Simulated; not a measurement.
# ClH5O2SSi2: one molecule under many settings, part 2 of 2

Gaussian basis; the settings change from run to run. The steps go on from the part before.

### Step 7. PBE-QIDH/def2-mTZVPP

The input, in.yaml:

```yaml
crystal:
  periodic: [false, false, false]
  atoms:
    - {symbol: O, position_ang: [-1.307900, -1.996734, -1.063047]}
    - {symbol: Si, position_ang: [-0.113028, -1.033712, -0.500657]}
    - {symbol: O, position_ang: [1.177511, -1.187745, -1.477630]}
    - {symbol: S, position_ang: [-0.920212, 0.957951, -0.461837]}
    - {symbol: Si, position_ang: [0.334789, 1.742810, 1.057426]}
    - {symbol: Cl, position_ang: [-0.369632, 1.302535, 2.935754]}
    - {symbol: H, position_ang: [-2.201844, -1.820270, -0.765375]}
    - {symbol: H, position_ang: [0.374018, -1.394921, 0.844269]}
    - {symbol: H, position_ang: [1.061362, -1.016983, -2.414122]}
    - {symbol: H, position_ang: [0.332439, 3.212732, 0.907331]}
    - {symbol: H, position_ang: [1.697797, 1.177436, 0.958290]}
basis:
  gaussian: {orbitals: def2-mTZVPP}
hamiltonian: {xc: {name: PBE-QIDH}}
output: {forces: true}
```

On the command line:

```console
dft run in.yaml --threads 2 --pin off --events-out ev --progress --plain --max-ram 32768MiB --backend cpu
```

Standard output, shortened:

```text
Functional definition: PBE-QIDH
  name "PBE-QIDH"
  cite "Brémond, Sancho-García, Pérez-Jiménez & Adamo, J. Chem. Phys. 141, 031101 (2014) doi:10.1063/1.4890314"
  cite "Perdew, Burke & Ernzerhof, Phys. Rev. Lett. 77, 3865 (1996) doi:10.1103/PhysRevLett.77.3865"
[...]
1658 factors; integrals over basis functions are off by at most 1.3e-3 eV
[...]
mean field -43257.50040453 eV, -1589.6838188795 hartree, gradient 3.4e-6 eV, S^2 0.000000; 0 other end points of the search recorded, 0 dependent functions left out
22 core orbitals not correlated: weight in the atoms' cores, before any rotation towards them, 1.000 or more for the frozen orbitals, at most 0.000 for the correlated occupied ones
reference -43257.50041726 eV, -1589.6838193473 hartree; 19, 19 occupied and 140, 140 virtual orbitals, 1658 factors
second order -28.44897419 eV of doubles, -0.00000000 eV of singles
[...]
Atom 1 at    -0.113028    -1.033712    -0.500657 Å, force     0.056462    -0.071980     0.219390 eV/Å
Atom 2 at     1.177511    -1.187745    -1.477630 Å, force    -0.033718     0.017606    -0.174911 eV/Å
Atom 3 at    -0.920212     0.957951    -0.461837 Å, force    -0.019282    -0.015333    -0.021335 eV/Å
Atom 4 at     0.334789     1.742810     1.057426 Å, force     0.253478     0.198148    -0.105798 eV/Å
Atom 5 at    -0.369632     1.302535     2.935754 Å, force    -0.030021    -0.016632     0.081885 eV/Å
Atom 6 at    -2.201844    -1.820270    -0.765375 Å, force     0.127629    -0.029677    -0.055728 eV/Å
Atom 7 at     0.374018    -1.394921     0.844269 Å, force    -0.062944     0.053101    -0.180320 eV/Å
Atom 8 at     1.061362    -1.016983    -2.414122 Å, force     0.033222    -0.022686     0.138129 eV/Å
Atom 9 at     0.332439     3.212732     0.907331 Å, force    -0.005001    -0.211292     0.033776 eV/Å
Atom 10 at     1.697797     1.177436     0.958290 Å, force    -0.196028     0.070094     0.022344 eV/Å
Dipole moment:    -0.082722     0.072146    -0.266169 e Å
```

It took 25 s on 2 threads, shared host; peak memory 0.68 GiB.

Largest force 0.339 eV/Å, dipole 1.38 D.

### Step 8. wPBEh/pcseg-2

Options: unrestricted orbitals, relativity set to scalar.

Changes to in.yaml since step 7:

```diff
@@ -15,4 +15,5 @@
 basis:
-  gaussian: {orbitals: def2-mTZVPP}
-hamiltonian: {xc: {name: PBE-QIDH}}
+  gaussian: {orbitals: pcseg-2}
+magnetization: {spin_polarized: true, initial_magnetization: 0}
+hamiltonian: {xc: {name: wPBEh}, pseudopotentials: {relativity: scalar}}
 output: {forces: true}
```

Launched as before.

Standard output, shortened:

```text
Functional definition: wPBEh
  name "wPBEh"
  cite "Heyd, Scuseria & Ernzerhof, J. Chem. Phys. 118, 8207 (2003) doi:10.1063/1.1564060"
  cite "Krukau, Vydrov, Izmaylov & Scuseria, J. Chem. Phys. 125, 224106 (2006) doi:10.1063/1.2404663"
  cite "Heyd & Scuseria, J. Chem. Phys. 120, 7274 (2004) doi:10.1063/1.1668634"
  cite "Ernzerhof & Perdew, J. Chem. Phys. 109, 3313 (1998) doi:10.1063/1.476928"
  cite "Perdew, Burke & Ernzerhof, Phys. Rev. Lett. 77, 3865 (1996) doi:10.1103/PhysRevLett.77.3865"
  parent pbe
[...]
1710 factors; their error is unknown
108 factors; integrals over basis functions are off by at most 4.4e-7 eV
[...]
mean field -43375.26199837 eV, -1594.0114776316 hartree, gradient 4.5e-5 eV, S^2 0.000000; 0 other end points of the search recorded, 0 dependent functions left out
[...]
Atom 1 at    -0.113028    -1.033712    -0.500657 Å, force     0.009560    -0.093330    -0.049992 eV/Å
Atom 2 at     1.177511    -1.187745    -1.477630 Å, force    -0.097029     0.042570    -0.059788 eV/Å
Atom 3 at    -0.920212     0.957951    -0.461837 Å, force     0.049220    -0.008079     0.024780 eV/Å
Atom 4 at     0.334789     1.742810     1.057426 Å, force     0.006820     0.050496     0.009130 eV/Å
Atom 5 at    -0.369632     1.302535     2.935754 Å, force     0.020816     0.016832    -0.010374 eV/Å
Atom 6 at    -2.201844    -1.820270    -0.765375 Å, force     0.097810    -0.042066    -0.046261 eV/Å
Atom 7 at     0.374018    -1.394921     0.844269 Å, force    -0.024339     0.015318    -0.061927 eV/Å
Atom 8 at     1.061362    -1.016983    -2.414122 Å, force     0.029542    -0.030069     0.101443 eV/Å
Atom 9 at     0.332439     3.212732     0.907331 Å, force     0.001756    -0.067178     0.003452 eV/Å
Atom 10 at     1.697797     1.177436     0.958290 Å, force    -0.054716     0.021799     0.006252 eV/Å
Dipole moment:    -0.086202     0.078975    -0.266202 e Å
```

It took 26 s on 2 threads, shared host; peak memory 1.3 GiB.

Largest force 0.131 eV/Å, dipole 1.40 D, ⟨S²⟩ 0.000.

### Step 9. B3LYP5/pcseg-2

Options: unrestricted orbitals, atoms shaken by 0.03 Å, a grid of angular degree 11.

The input, in.yaml:

```yaml
crystal:
  periodic: [false, false, false]
  atoms:
    - {symbol: O, position_ang: [-1.281200, -2.003520, -1.123922]}
    - {symbol: Si, position_ang: [-0.090096, -1.110354, -0.538800]}
    - {symbol: O, position_ang: [1.133650, -1.240099, -1.461011]}
    - {symbol: S, position_ang: [-0.888472, 1.012693, -0.480571]}
    - {symbol: Si, position_ang: [0.363968, 1.739200, 1.003042]}
    - {symbol: Cl, position_ang: [-0.376108, 1.293333, 2.974188]}
    - {symbol: H, position_ang: [-2.171546, -1.802131, -0.731929]}
    - {symbol: H, position_ang: [0.346431, -1.375282, 0.846101]}
    - {symbol: H, position_ang: [1.044340, -0.972707, -2.433277]}
    - {symbol: H, position_ang: [0.293917, 3.204942, 0.911165]}
    - {symbol: H, position_ang: [1.680633, 1.156216, 0.896942]}
basis:
  gaussian: {orbitals: pcseg-2, final_grid: {core_spheres: 5, valence_spheres: 4, degree: 11}}
magnetization: {spin_polarized: true, initial_magnetization: 0}
hamiltonian: {xc: {name: B3LYP5}}
output: {forces: true}
```

The command is unchanged.

Standard output, shortened:

```text
Functional definition: B3LYP5
  name "B3LYP5"
  cite "Stephens, Devlin, Chabalowski & Frisch, J. Phys. Chem. 98, 11623 (1994) doi:10.1021/j100096a001"
  cite "Becke, Phys. Rev. A 38, 3098 (1988) doi:10.1103/PhysRevA.38.3098"
  cite "Lee, Yang & Parr, Phys. Rev. B 37, 785 (1988) doi:10.1103/PhysRevB.37.785"
  cite "Vosko, Wilk & Nusair, Can. J. Phys. 58, 1200 (1980) doi:10.1139/p80-159"
[...]
1674 factors; their error is unknown
[...]
mean field -43291.61143045 eV, -1590.9373759610 hartree, gradient 4.9e-5 eV, S^2 0.000000; 0 other end points of the search recorded, 0 dependent functions left out
[...]
reference -43291.61184968 eV, -1590.9373913671 hartree; 41, 41 occupied and 225, 225 virtual orbitals, 1674 factors
Total energy: -43291.61184968 eV, -1590.9373913671 hartree
Atom 0 at    -1.281200    -2.003520    -1.123922 Å, force    -2.456267    -0.384844     0.515110 eV/Å
Atom 1 at    -0.090096    -1.110354    -0.538800 Å, force    -2.119242     2.061412     2.758024 eV/Å
Atom 2 at     1.133650    -1.240099    -1.461011 Å, force     2.756792     0.360550    -4.462605 eV/Å
Atom 3 at    -0.888472     1.012693    -0.480571 Å, force    -0.229849    -1.124434    -0.625409 eV/Å
Atom 4 at     0.363968     1.739200     1.003042 Å, force    -0.662527     0.408664     1.350351 eV/Å
Atom 5 at    -0.376108     1.293333     2.974188 Å, force     0.386589     0.102219    -0.805450 eV/Å
Atom 6 at    -2.171546    -1.802131    -0.731929 Å, force     1.182588    -0.447553    -0.747177 eV/Å
Atom 7 at     0.346431    -1.375282     0.846101 Å, force    -0.035641    -0.210535    -0.149113 eV/Å
Atom 8 at     1.044340    -0.972707    -2.433277 Å, force     0.420641    -0.679290     2.086978 eV/Å
Atom 9 at     0.293917     3.204942     0.911165 Å, force     0.228053     0.034959     0.023694 eV/Å
Atom 10 at     1.680633     1.156216     0.896942 Å, force     0.528863    -0.121148     0.055598 eV/Å
Dipole moment:     0.034445    -0.122621    -0.503950 e Å
```

Run time: 21 s. Hardware: 2 threads, shared host; peak memory 1.1 GiB.

Largest force 5.258 eV/Å, dipole 2.50 D, ⟨S²⟩ 0.000.

### Step 10. r2SCAN50/aug-pcseg-2

Options: multiplicity 3, a grid of angular degree 11.

The input, in.yaml:

```yaml
crystal:
  periodic: [false, false, false]
  atoms:
    - {symbol: O, position_ang: [-1.307900, -1.996734, -1.063047]}
    - {symbol: Si, position_ang: [-0.113028, -1.033712, -0.500657]}
    - {symbol: O, position_ang: [1.177511, -1.187745, -1.477630]}
    - {symbol: S, position_ang: [-0.920212, 0.957951, -0.461837]}
    - {symbol: Si, position_ang: [0.334789, 1.742810, 1.057426]}
    - {symbol: Cl, position_ang: [-0.369632, 1.302535, 2.935754]}
    - {symbol: H, position_ang: [-2.201844, -1.820270, -0.765375]}
    - {symbol: H, position_ang: [0.374018, -1.394921, 0.844269]}
    - {symbol: H, position_ang: [1.061362, -1.016983, -2.414122]}
    - {symbol: H, position_ang: [0.332439, 3.212732, 0.907331]}
    - {symbol: H, position_ang: [1.697797, 1.177436, 0.958290]}
basis:
  gaussian: {orbitals: aug-pcseg-2, final_grid: {core_spheres: 5, valence_spheres: 4, degree: 11}}
magnetization: {spin_polarized: true, initial_magnetization: 2}
hamiltonian: {xc: {name: r2SCAN50}}
```

On the command line:

```console
dft run in.yaml --threads 2 --pin off --events-out ev --progress --plain --max-ram 32768MiB --backend cuda --devices 0, --max-vram 18GiB
```

Standard output, shortened:

```text
Functional definition: r2SCAN50
  name "r2SCAN50"
  cite "Bursch, Neugebauer, Ehlert & Grimme, J. Chem. Phys. 156, 134105 (2022) doi:10.1063/5.0086040"
  cite "Furness, Kaplan, Ning, Perdew & Sun, J. Phys. Chem. Lett. 11, 8208 (2020) doi:10.1021/acs.jpclett.0c02405"
  cite "Furness, Kaplan, Ning, Perdew & Sun, J. Phys. Chem. Lett. 11, 9248 (2020) doi:10.1021/acs.jpclett.0c03077"
  parent r2scan
[...]
2188 factors; their error is unknown
[...]
mean field -43285.29847282 eV, -1590.7053790472 hartree, gradient 1.8e-5 eV, S^2 2.014289; 6 other end points of the search recorded, 0 dependent functions left out
reference -43285.29851228 eV, -1590.7053804972 hartree; 42, 40 occupied and 365, 367 virtual orbitals, 2188 factors
Total energy: -43285.29851228 eV, -1590.7053804972 hartree
```

It took 18 s on 1 × H100 (card shared with other runs) with 2 threads, shared host; peak host memory 1 GiB.

⟨S²⟩ 2.014.

### Step 11. All runs side by side

| level | charge | multiplicity | geometry | functions | energy (eV) | time |
| --- | --- | --- | --- | --- | --- | --- |
| CCSD/def2-SVP | 1 | 2 | relaxed, point charge | 125 | -43200.903 | 7.5 s |
| rPW86-PBE/aug-pcseg-2 | 0 | 1 | relaxed | 407 | -43342.850 | 23 s |
| r2SCAN/cc-pVTZ-DK | 0 | 1 | relaxed | 266 | -43393.631 | 32 s |
| B3LYP/def2-SVPD | 0 | 1 | relaxed | 188 | -43281.940 | 9.5 s |
| RPBE/aug-cc-pVTZ | 0 | 1 | shaken | 407 | -43284.929 | 16 s |
| PBE-QIDH/def2-mTZVPP | 0 | 1 | relaxed | 181 | -43266.983 | 25 s |
| wPBEh/pcseg-2 | 0 | 1 | relaxed | 266 | -43375.262 | 26 s |
| B3LYP5/pcseg-2 | 0 | 1 | shaken | 266 | -43291.612 | 21 s |
| r2SCAN50/aug-pcseg-2 | 0 | 3 | relaxed | 407 | -43285.299 | 18 s |

### Step 12. Summary of results

The summary covers parts 1 to 2.

| quantity | value |
| --- | --- |
| runs | 9 |
| quickest | CCSD/def2-SVP, 7.5 s |
| slowest | r2SCAN/cc-pVTZ-DK, 32 s |
| spread of total energies, same state and geometry | 126.6 eV |
| dipole, same state and geometry | 1.38 to 1.48 D |

In words: r2SCAN/cc-pVTZ-DK took 4 times as long as CCSD/def2-SVP. The jobs differ in tasks and options as well as level. Total energies at one charge and spin differ by 127 eV between levels, so only differences within one level mean anything. Some of these runs are scalar-relativistic and others not, which shifts the totals of all-electron atoms past neon by eV; core potentials, where a basis has them, take the core out of the total altogether. At the PBE0-D4/def2-TZVP geometry and in the same state, runs without warnings or point charges leave forces up to 0.34 eV/Å (PBE-QIDH/def2-mTZVPP), against 17.0 eV/Å where the atoms were moved. At that geometry and state the dipole changes by 7 % between the lowest and highest value.

Hardware used for the timed runs behind this: 2 threads (processor not recorded), plus one NVIDIA H100 GPU for 4 of the runs. Some GPUs were shared with other jobs. The program was a development build.
